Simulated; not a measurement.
**SiO2: interstitial F**

What does interstitial F do to the electrons of SiO2 (P4_32_12 host)? The defect is relaxed in a supercell and its densities are compared with the perfect crystal's.

Computed with an electronic-structure code (DFT PBE, scalar-relativistic, plane waves, PAW, unless a step's input says otherwise).

## 1. The system as given

Symmetry: P4_32_12, No. 96, tetragonal system. Conventional cell: a = 4.933 Å, b = 4.933 Å, c = 6.465 Å, α = 90.00°, β = 90.00°, γ = 90.00°. Around Si (site symmetry 2) lie 4 O at 1.62 Å. Around O (site symmetry 1) lie 2 Si at 1.62 Å.

Structure file:

```xyz
48
Lattice="-4.9329 4.9329 6.4645 4.9329 -4.9329 6.4645 4.9329 4.9329 -6.4645" Properties=species:S:1:pos:R:3 pbc="T T T"
Si   -0.8992    4.0337    3.2323
Si    4.0337   -0.8992    3.2323
Si    4.0337    4.0337   -3.2323
Si    4.0337    4.0337    3.2323
Si   -1.5672    1.5672    8.0806
Si    3.3657   -3.3657    8.0806
Si    3.3657    1.5672    1.6161
Si    3.3657    1.5672    8.0806
Si    0.8992    0.8992    0.0000
Si    0.8992    0.8992    6.4645
Si    0.8992    5.8321    0.0000
Si    5.8321    0.8992    0.0000
Si   -3.3657    3.3657    4.8484
Si    1.5672   -1.5672    4.8484
Si    1.5672    3.3657   -1.6161
Si    1.5672    3.3657    4.8484
O     1.3237    1.7984   -1.2804
O     1.3237    1.7984    5.1841
O     1.3237    6.7313   -1.2804
O     6.2566    1.7984   -1.2804
O     0.6681    3.7901    3.5680
O     5.6010   -1.1428    3.5680
O     5.6010    3.7901   -2.8965
O     5.6010    3.7901    3.5680
O    -1.3237    3.1345    1.9518
O    -1.3237    3.1345    8.4163
O    -1.3237    8.0674    1.9518
O     3.6092    3.1345    1.9518
O    -0.6681    1.1428    6.8002
O     4.2648   -3.7901    6.8002
O     4.2648    1.1428    0.3357
O     4.2648    1.1428    6.8002
O    -1.1428    5.6010    2.8965
O     3.7901    0.6681    2.8965
O     3.7901    5.6010   -3.5680
O     3.7901    5.6010    2.8965
O    -1.7984    3.6092    4.5127
O     3.1345   -1.3237    4.5127
O     3.1345    3.6092   -1.9518
O     3.1345    3.6092    4.5127
O    -3.7901    4.2648    6.1288
O     1.1428   -0.6681    6.1288
O     1.1428    4.2648   -0.3357
O     1.1428    4.2648    6.1288
O     1.7984    1.3237    1.2804
O     1.7984    1.3237    7.7449
O     1.7984    6.2566    1.2804
O     6.7313    1.3237    1.2804
```

The runs take a perfect supercell of 48 atoms; the defect goes to fractional position (0.833, 0.917, 0.167).

## 2. The perfect supercell

The input, input.yaml:

```yaml
crystal:
  lattice:
    - [-4.9329, 4.9329, 6.4645]
    - [4.9329, -4.9329, 6.4645]
    - [4.9329, 4.9329, -6.4645]
  atoms:
    - { symbol: Si, position: [0.658853, 0.158852, 0.317705] }
    - { symbol: Si, position: [0.158852, 0.658853, 0.317705] }
    - { symbol: Si, position: [0.158852, 0.158852, 0.817705] }
    - { symbol: Si, position: [0.658853, 0.658853, 0.817705] }
    - { symbol: Si, position: [0.783853, 0.466148, 0.0] }
    - { symbol: Si, position: [0.283852, 0.966147, 0.0] }
    - { symbol: Si, position: [0.283852, 0.466148, 0.5] }
    - { symbol: Si, position: [0.783853, 0.966147, 0.5] }
    - { symbol: Si, position: [0.091148, 0.091148, 0.182295] }
    - { symbol: Si, position: [0.591148, 0.591148, 0.182295] }
    - { symbol: Si, position: [0.591148, 0.091148, 0.682295] }
    - { symbol: Si, position: [0.091148, 0.591148, 0.682295] }
    - { symbol: Si, position: [0.716147, 0.033853, 0.0] }
    - { symbol: Si, position: [0.216148, 0.533853, 0.0] }
    - { symbol: Si, position: [0.216148, 0.033853, 0.5] }
    - { symbol: Si, position: [0.716147, 0.533853, 0.5] }
    - { symbol: O, position: [0.08325, 0.035135, 0.316455] }
    - { symbol: O, position: [0.58325, 0.535135, 0.316455] }
    - { symbol: O, position: [0.58325, 0.035135, 0.816455] }
    - { symbol: O, position: [0.08325, 0.535135, 0.816455] }
    - { symbol: O, position: [0.660135, 0.34368, 0.451885] }
    - { symbol: O, position: [0.160135, 0.84368, 0.451885] }
    - { symbol: O, position: [0.160135, 0.34368, 0.951885] }
    - { symbol: O, position: [0.660135, 0.84368, 0.951885] }
    - { symbol: O, position: [0.46868, 0.016795, 0.183545] }
    - { symbol: O, position: [0.96868, 0.516795, 0.183545] }
    - { symbol: O, position: [0.96868, 0.016795, 0.683545] }
    - { symbol: O, position: [0.46868, 0.516795, 0.683545] }
    - { symbol: O, position: [0.641795, 0.45825, 0.048115] }
    - { symbol: O, position: [0.141795, 0.95825, 0.048115] }
    - { symbol: O, position: [0.141795, 0.45825, 0.548115] }
    - { symbol: O, position: [0.641795, 0.95825, 0.548115] }
    - { symbol: O, position: [0.79175, 0.108205, 0.451885] }
    - { symbol: O, position: [0.29175, 0.608205, 0.451885] }
    - { symbol: O, position: [0.29175, 0.108205, 0.951885] }
    - { symbol: O, position: [0.79175, 0.608205, 0.951885] }
    - { symbol: O, position: [0.714865, 0.16675, 0.183545] }
    - { symbol: O, position: [0.214865, 0.66675, 0.183545] }
    - { symbol: O, position: [0.214865, 0.16675, 0.683545] }
    - { symbol: O, position: [0.714865, 0.66675, 0.683545] }
    - { symbol: O, position: [0.90632, 0.089865, 0.048115] }
    - { symbol: O, position: [0.40632, 0.589865, 0.048115] }
    - { symbol: O, position: [0.40632, 0.089865, 0.548115] }
    - { symbol: O, position: [0.90632, 0.589865, 0.548115] }
    - { symbol: O, position: [0.233205, 0.28132, 0.316455] }
    - { symbol: O, position: [0.733205, 0.78132, 0.316455] }
    - { symbol: O, position: [0.733205, 0.28132, 0.816455] }
    - { symbol: O, position: [0.233205, 0.78132, 0.816455] }
basis:
  ecutwfc: 420
  fft_grid_basis: typed
kpoints:
  mp_grid: { grid: [2, 2, 2] }
hamiltonian:
  xc: pbe
  pseudopotentials: { kind: paw }
scf:
  occupations: { method: gaussian, width: 0.05 }
output:
  forces: true
  stress: false
  eigenvalues: true
  bader: false
  write_density: true
  volumetric_format: npy
```

Launch:

```console
$ dft run input.yaml --threads 4 --pin off --max-ram 10240MiB --backend cpu --events-out ev --progress --plain --runs-dir out
```

The program printed (excerpt; [...] marks lines left out):

```text
Warning: the atoms were moved onto the symmetric positions of the space group found under crystal.symmetry.tolerance 1.0e-5 (fractional; no operation is sought that the atoms, as they stand in a round, miss by more than twice it, and no atom is moved by as much as it), and the run uses [...]
Warning: RAYON_NUM_THREADS=4 ignored (pool sized by the plan → 4); use --threads N
[...]
Pseudopotentials: kind: paw
Pseudopotential: Si, paw, valence charge 4, recommended cutoff 420 eV (normal), Si.paw
Pseudopotential: O, paw, valence charge 6, recommended cutoff 420 eV (normal), O.paw
Functional definition: PBE
[...]
Crystal: 48 atoms, lattice volume = 629.216 Å³
Basis set: ecut = 420 eV, 12345 PW (Γ), exchange–correlation on 128×128×128 points (8 copies of the dense FFT grid, shifted against one another)
[...]
k-points: 4 of 8
[...]
SCF iter   1: F=—  HF=-28384.418584 eV  |F-HF|=—  |Δ(HF+E_count)|=         —  Δρ=1.17e-3  dr2=2.31e-3  ethr=1.77e-3  ⟨swp⟩=6.0  Hψ=3325  notcnv=0  defer=81
[...]
SCF iter   6: F=-28384.442206 eV  HF=-28384.442206 eV  |F-HF|=5.37e-8  |Δ(HF+E_count)|=   3.35e-6  Δρ=3.65e-6  dr2=6.83e-8  ethr=3.91e-11  ⟨swp⟩=10.8  Hψ=3118  notcnv=0
[...]
SCF converged after 6 iterations
Free energy (F): -28384.442206 eV
[...]
E sigma→0 (E₀):  -28384.442206 eV
Fermi energy:    5.081866 eV
[...]
--- Forces (eV/Å), atoms counted from 1 ---
  atom   1  Si    -0.02399676    -0.02399676     0.00000000
  atom   2  Si    -0.02399676    -0.02399676     0.00000000
  atom   3  Si    -0.02399676    -0.02399676     0.00000000
  atom   4  Si    -0.02399676    -0.02399676     0.00000000
  atom   5  Si     0.02399676    -0.02399676     0.00000000
  atom   6  Si     0.02399676    -0.02399676     0.00000000
  atom   7  Si     0.02399676    -0.02399676     0.00000000
  atom   8  Si     0.02399676    -0.02399676    -0.00000000
[...]
--- Band table (eV) ---
[...]
```

It took 2.7 s on 4 threads of AMD EPYC 9R45 (Zen 5), shared host; peak memory 2.2 GiB.

## 3. Relaxing the defect cell

Atoms within 3.2 Å of the site are nudged at random by about 0.03 Å, and the nearest get small starting moments, so that symmetry and spin can break.

The input, input.yaml:

```yaml
crystal:
  lattice:
    - [-4.9329, 4.9329, 6.4645]
    - [4.9329, -4.9329, 6.4645]
    - [4.9329, 4.9329, -6.4645]
  atoms:
    - { symbol: Si, position: [0.6520631329, 0.160492919, 0.3169366053] }
    - { symbol: Si, position: [0.158852, 0.658853, 0.317705] }
    - { symbol: Si, position: [0.158852, 0.158852, 0.817705] }
    - { symbol: Si, position: [0.661695154, 0.663470421, 0.8161978417] }
    - { symbol: Si, position: [0.783853, 0.466148, 0.0] }
    - { symbol: Si, position: [0.283852, 0.966147, 0.0] }
    - { symbol: Si, position: [0.283852, 0.466148, 0.5] }
    - { symbol: Si, position: [0.783853, 0.966147, 0.5] }
    - { symbol: Si, position: [0.0987304759, 0.0914846843, 0.1839466921] }
    - { symbol: Si, position: [0.591148, 0.591148, 0.182295] }
    - { symbol: Si, position: [0.591148, 0.091148, 0.682295] }
    - { symbol: Si, position: [0.091148, 0.591148, 0.682295] }
    - { symbol: Si, position: [0.7172095243, 0.0427081017, 0.007934017], spin: 0.5 }
    - { symbol: Si, position: [0.216148, 0.533853, 0.0] }
    - { symbol: Si, position: [0.2142792536, 0.0296857844, 0.4942362355] }
    - { symbol: Si, position: [0.716147, 0.533853, 0.5] }
    - { symbol: O, position: [0.0875067461, 0.0364515519, 0.3183511619], spin: 0.5 }
    - { symbol: O, position: [0.58325, 0.535135, 0.316455] }
    - { symbol: O, position: [0.58325, 0.035135, 0.816455] }
    - { symbol: O, position: [0.08325, 0.535135, 0.816455] }
    - { symbol: O, position: [0.660135, 0.34368, 0.451885] }
    - { symbol: O, position: [0.160135, 0.84368, 0.451885] }
    - { symbol: O, position: [0.160135, 0.34368, 0.951885] }
    - { symbol: O, position: [0.6553902685, 0.8398021709, 0.9473893153], spin: 0.5 }
    - { symbol: O, position: [0.46868, 0.016795, 0.183545] }
    - { symbol: O, position: [0.96868, 0.516795, 0.183545] }
    - { symbol: O, position: [0.96868, 0.016795, 0.683545] }
    - { symbol: O, position: [0.46868, 0.516795, 0.683545] }
    - { symbol: O, position: [0.641795, 0.45825, 0.048115] }
    - { symbol: O, position: [0.141795, 0.95825, 0.048115] }
    - { symbol: O, position: [0.141795, 0.45825, 0.548115] }
    - { symbol: O, position: [0.641795, 0.95825, 0.548115] }
    - { symbol: O, position: [0.7907755612, 0.1058656534, 0.4571995182] }
    - { symbol: O, position: [0.29175, 0.608205, 0.451885] }
    - { symbol: O, position: [0.29175, 0.108205, 0.951885] }
    - { symbol: O, position: [0.7990778953, 0.6146736114, 0.9574505191] }
    - { symbol: O, position: [0.7144791927, 0.1685051291, 0.1825034428] }
    - { symbol: O, position: [0.214865, 0.66675, 0.183545] }
    - { symbol: O, position: [0.214865, 0.16675, 0.683545] }
    - { symbol: O, position: [0.714865, 0.66675, 0.683545] }
    - { symbol: O, position: [0.9078575302, 0.0858045938, 0.0515987359] }
    - { symbol: O, position: [0.40632, 0.589865, 0.048115] }
    - { symbol: O, position: [0.40632, 0.089865, 0.548115] }
    - { symbol: O, position: [0.90632, 0.589865, 0.548115] }
    - { symbol: O, position: [0.233205, 0.28132, 0.316455] }
    - { symbol: O, position: [0.733522227, 0.7826885529, 0.320208389] }
    - { symbol: O, position: [0.733205, 0.28132, 0.816455] }
    - { symbol: O, position: [0.233205, 0.78132, 0.816455] }
    - { symbol: F, position: [0.8359188024, 0.9236214745, 0.1731646416], spin: 0.5 }
magnetization:
  spin_polarized: true
basis:
  ecutwfc: 420
  fft_grid_basis: typed
kpoints:
  mp_grid: { grid: [2, 2, 2] }
hamiltonian:
  xc: pbe
  pseudopotentials: { kind: paw }
scf:
  occupations: { method: gaussian, width: 0.05 }
output:
  forces: true
  stress: false
  eigenvalues: false
  bader: false
  write_density: false
  volumetric_format: npy
  populations: true
relax:
  adjacent_minimum: "off"
  max_steps: 30
  f_tol: 0.05
```

Launch:

```console
$ dft run input.yaml --threads 4 --pin off --max-ram 10240MiB --backend cpu --events-out ev --progress --plain --runs-dir out
```

The program printed:

```text
settings of this run that can trade accuracy for cost: output.eigenvalues: false. Do not mix this run's numbers with those of runs without the same settings; the input reference describes each key
Warning: RAYON_NUM_THREADS=4 ignored (pool sized by the plan → 4); use --threads N
Engine: dft, x86_64-unknown-linux-gnu
[... 3 set-up lines as earlier in the session ...]
Pseudopotential: F, paw, valence charge 7, recommended cutoff 420 eV (normal), F.paw
[... 1 set-up line as earlier in the session ...]
  parameter kappa = 0.804
  parameter beta = 0.06672455060314922
  exchange = pbe_x(kappa = kappa, mu = beta*pi^2/3)
  correlation = pbe_c(beta = beta)
Crystal: 49 atoms, lattice volume = 629.216 Å³
Basis set: ecut = 420 eV, 12345 PW (Γ), exchange–correlation on 128×128×128 points (8 copies of the dense FFT grid, shifted against one another)
Bands: 182, of which v1, the nominal top of the filled ones, is band 132 counted from 1 (131 counted from 0)
Symmetry: 1 space group operations
Space group: P1 (ITA 1), of the structure as read, at distance tolerance 8.6e-5 Å
Magnetic group: BNS 1.1 (UNI 1), of the structure as read, at distance tolerance 8.6e-5 Å
k-points: 8
Non-local potential: Si, projectors of the file, l = 0: 2, l = 1: 2, l = 2: 2
Non-local potential: O, projectors of the file, l = 0: 2, l = 1: 2, l = 2: 1
Non-local potential: F, projectors of the file, l = 0: 2, l = 1: 2, l = 2: 1
PAW form: soft (Blöchl's): semilocal exchange-correlation on the pseudo side does not see the compensation charge
PAW one-centre angular grid: Si, 110 points (default); XC on 64 Gauss nodes
PAW one-centre angular grid: O, 110 points (default); XC on 64 Gauss nodes
PAW one-centre angular grid: F, 110 points (default); XC on 64 Gauss nodes
Initial density: superposition of atomic densities (chi_scale 0.1, normalization cell, long waves kept (reshape's long-wave potential 0.46 eV rms))
Starting moments: Σ|m| = 2 μB on 4 of 49 sites
Initial wavefunctions: pseudopotential atomic-orbital guess
Functional: x = pbe(κ = 0.804, μ = 0.2195149727645171), c = pbe(β = 0.06672455060314922)
SCF iter   1: F=—  HF=-29219.078493 eV  |F-HF|=—  |Δ(HF+E_count)|=         —  Δρ=7.47e-2 (↑7.47e-2 ↓7.38e-2)  dr2=1.30e2  dr2_m=5.23e-1  M=0.291 μB ∫|m|=0.485 μB  β_m=0.30  ethr=3.10e-3  ⟨swp⟩=6.2  Hψ=12826  notcnv=0  defer=188
preconditioner: auto → Kerker (q_TF=auto, 2.359 Å⁻¹)  [metal: Δε(μ)=0.020 eV  Ē_g=14.175 eV  σ=0.050 eV  W_gap=0.22  n_scr=152 (ndim 8)  ℏωp=20.9 eV  f_vac=0.039  D(μ)=6.78/eV (n_scr^D=26)]
spin=Collinear: Kerker preconditioning applied to the charge; magnetization (m = ρ↑ − ρ↓) channel mixes plain (no charge-response kernel on spin).
SCF iter   2: F=—  HF=-29195.062008 eV  |F-HF|=—  |Δ(HF+E_count)|=    2.40e1  Δρ=3.78e-2 (↑3.63e-2 ↓3.78e-2)  dr2=3.17e1  dr2_m=7.07e-1  M=1.000 μB ∫|m|=1.131 μB  β_m=0.30  ethr=3.10e-3  ⟨swp⟩=3.2  Hψ=5658  notcnv=0  defer=691
preconditioner: auto → Resta (q_TF=auto, 2.359 Å⁻¹)  ε∞=2.9  [insulator: Δε(μ)=0.629 eV  Ē_g=17.304 eV  σ=0.050 eV  W_gap=1.00  n_scr=152 (ndim 8)  ℏωp=24.0 eV  f_vac=0.039  D(μ)=0.00/eV (n_scr^D=0)  ε∞_Penn≈2.9]
spin=Collinear: Resta preconditioning applied to the charge; magnetization (m = ρ↑ − ρ↓) channel mixes plain (no charge-response kernel on spin).
SCF iter   3: F=—  HF=-29187.972394 eV  |F-HF|=—  |Δ(HF+E_count)|=    7.09e0  Δρ=2.00e-2 (↑1.82e-2 ↓2.00e-2)  dr2=6.14e0  dr2_m=3.80e-1  M=1.000 μB ∫|m|=1.119 μB  β_m=0.30  ethr=3.10e-3  ⟨swp⟩=2.5  Hψ=5410  notcnv=0  defer=691
SCF iter   4: F=—  HF=-29187.341192 eV  |F-HF|=—  |Δ(HF+E_count)|=   6.31e-1  Δρ=1.32e-2 (↑1.30e-2 ↓1.32e-2)  dr2=2.29e0  dr2_m=1.74e-1  M=1.000 μB ∫|m|=1.107 μB  β_m=0.30  ethr=2.34e-3  ⟨swp⟩=2.0  Hψ=3485  notcnv=0  defer=691
[... 122 lines left out ...]
    - { symbol: O, position: [0.07947295990111444, 0.5350446656165544, 0.7922797514490436] }
    - { symbol: O, position: [0.6246401865828058, 0.33513287505672995, 0.4339586125712753] }
    - { symbol: O, position: [0.1662857078990806, 0.8727455816811348, 0.44613537686007554] }
    - { symbol: O, position: [0.15703279499136683, 0.3457126084045309, 0.9336993413052493] }
    - { symbol: O, position: [0.6335398470097189, 0.7976786407895357, 0.9330816991893366] }
    - { symbol: O, position: [0.44943230731673905, 0.0010081290564163403, 0.1447348959535925] }
    - { symbol: O, position: [0.9627824479858967, 0.56122752720331, 0.22159702396825756] }
    - { symbol: O, position: [0.9821507070290052, 0.0218823372476879, 0.6673402040392318] }
    - { symbol: O, position: [0.44128422354446173, 0.48782599654179903, 0.6321550472493671] }
    - { symbol: O, position: [0.6274018964606715, 0.4606481922988867, 0.05738080217704639] }
    - { symbol: O, position: [0.131819121841446, 0.9713989107715872, -0.0009158182700574335] }
    - { symbol: O, position: [0.1224373334228083, 0.45348285743781025, 0.507966629681504] }
    - { symbol: O, position: [0.6844887349939128, 0.947731322668455, 0.6227092301841743] }
    - { symbol: O, position: [0.7348371845832764, 0.10862930718674615, 0.4783157562645626] }
    - { symbol: O, position: [0.29335073240385423, 0.6352792464181084, 0.4492904256036793] }
    - { symbol: O, position: [0.3072318007264596, 0.11236621720685397, 0.9178254353533419] }
    - { symbol: O, position: [0.7551012904297033, 0.546086554793051, 0.9018968891477734] }
    - { symbol: O, position: [0.7350252775161905, 0.16589671496434436, 0.2244443042616945] }
    - { symbol: O, position: [0.17859316722092944, 0.6610288132933824, 0.1495261001083215] }
    - { symbol: O, position: [0.2201167394939449, 0.1957523323951017, 0.6670091810732044] }
    - { symbol: O, position: [0.7186269830822091, 0.6589990331928884, 0.6866206465699534] }
    - { symbol: O, position: [0.9141333251270303, 0.06447618736098698, 0.06163196441766294] }
    - { symbol: O, position: [0.39986350275804483, 0.6070113707144856, 0.05178222263576021] }
    - { symbol: O, position: [0.4637013707208416, 0.09986404651627792, 0.6269714781468496] }
    - { symbol: O, position: [0.8820740499026543, 0.5714792505053751, 0.517156169658215] }
    - { symbol: O, position: [0.2091877544680937, 0.30394346942965134, 0.2579960142968872] }
    - { symbol: O, position: [0.7200050481964947, 0.7861552161687371, 0.3305883964058923] }
    - { symbol: O, position: [0.7763317564482775, 0.2689439340473896, 0.9067164165470669] }
    - { symbol: O, position: [0.21370894957855557, 0.7760783224246531, 0.7695782275502453] }
    - { symbol: F, position: [0.8752741634237226, 0.9701883756910168, 0.24875275100236532] }
--- Löwdin populations: 49 sites ---
  site symbol       q [e]    m [muB]
     0     Si      2.2146    -0.0029
     1     Si      2.2099    -0.0001
     2     Si      2.2173    -0.0001
     3     Si      2.2110    -0.0064
     4     Si      2.1992    -0.0013
     5     Si      2.2129    -0.0004
     6     Si      2.2203    -0.0003
     7     Si      2.2007    -0.0007
     8     Si      2.2074    -0.0004
     9     Si      2.2155    -0.0001
    10     Si      2.2172    -0.0090
    11     Si      2.2068    -0.0001
    12     Si      2.2168    -0.0160
    13     Si      2.2082    -0.0000
    14     Si      2.1999    -0.0005
    15     Si      2.2158    -0.0004
    16      O      6.7889     0.0021
    17      O      6.7802     0.0005
    18      O      6.5956     0.4263
    19      O      6.7863     0.0001
    20      O      6.7815     0.0039
    21      O      6.7841     0.0008
    22      O      6.7806     0.0008
    23      O      6.6627     0.2550
    24      O      6.7808     0.0072
    25      O      6.7833     0.0027
    26      O      6.7837     0.0014
    27      O      6.7788     0.0070
    28      O      6.7841     0.0012
    29      O      6.7828     0.0031
    30      O      6.7783     0.0008
    31      O      6.7698     0.0205
    32      O      6.7795     0.0148
    33      O      6.7795     0.0015
    34      O      6.7794     0.0020
    35      O      6.7717     0.0313
    36      O      6.7211     0.1269
    37      O      6.7854     0.0002
    38      O      6.7774     0.0018
    39      O      6.7734     0.0073
    40      O      6.7812     0.0044
    41      O      6.7840     0.0006
    42      O      6.7876     0.0128
    43      O      6.7792     0.0008
    44      O      6.7780     0.0018
    45      O      6.7784     0.0007
    46      O      6.7627     0.0474
    47      O      6.7806     0.0003
    48      F      7.4748     0.0566
  spilling = 0.013503 (of n_electrons = 263.000000)
settings of this run that can trade accuracy for cost: output.eigenvalues: false. Do not mix this run's numbers with those of runs without the same settings; the input reference describes each key
```

Run time: 3.9 min. Hardware: 4 threads of AMD EPYC 9R45 (Zen 5), shared host; peak memory 3.3 GiB.

| step | energy from step 1 (eV) | largest force component (eV/Å) |
| --- | --- | --- |
| 1 | 0.000 | 4.691 |
| 2 | -0.992 | 2.339 |
| 3 | -1.638 | 0.565 |
| 4 | -1.743 | 0.523 |
| 5 | -1.754 | 0.402 |
| 6 | -1.738 | 0.756 |
| 7 | -1.811 | 0.189 |
| 8 | -1.821 | 0.186 |
| 9 | -1.837 | 0.247 |
| 10 | -1.849 | 0.309 |
| 11 | -1.865 | 0.146 |
| 12 | -1.880 | 0.437 |
| 13 | -1.911 | 0.220 |
| 14 | -1.918 | 0.281 |
| 15 | -1.933 | 0.595 |
| 16 | -1.966 | 0.836 |
| 17 | -1.985 | 0.263 |
| 18 | -1.996 | 0.250 |
| 19 | -2.001 | 0.154 |
| 20 | -2.002 | 0.089 |
| 21 | -2.004 | 0.049 |
| 22 | -2.004 | 0.049 |

[end of part 1 of 3]
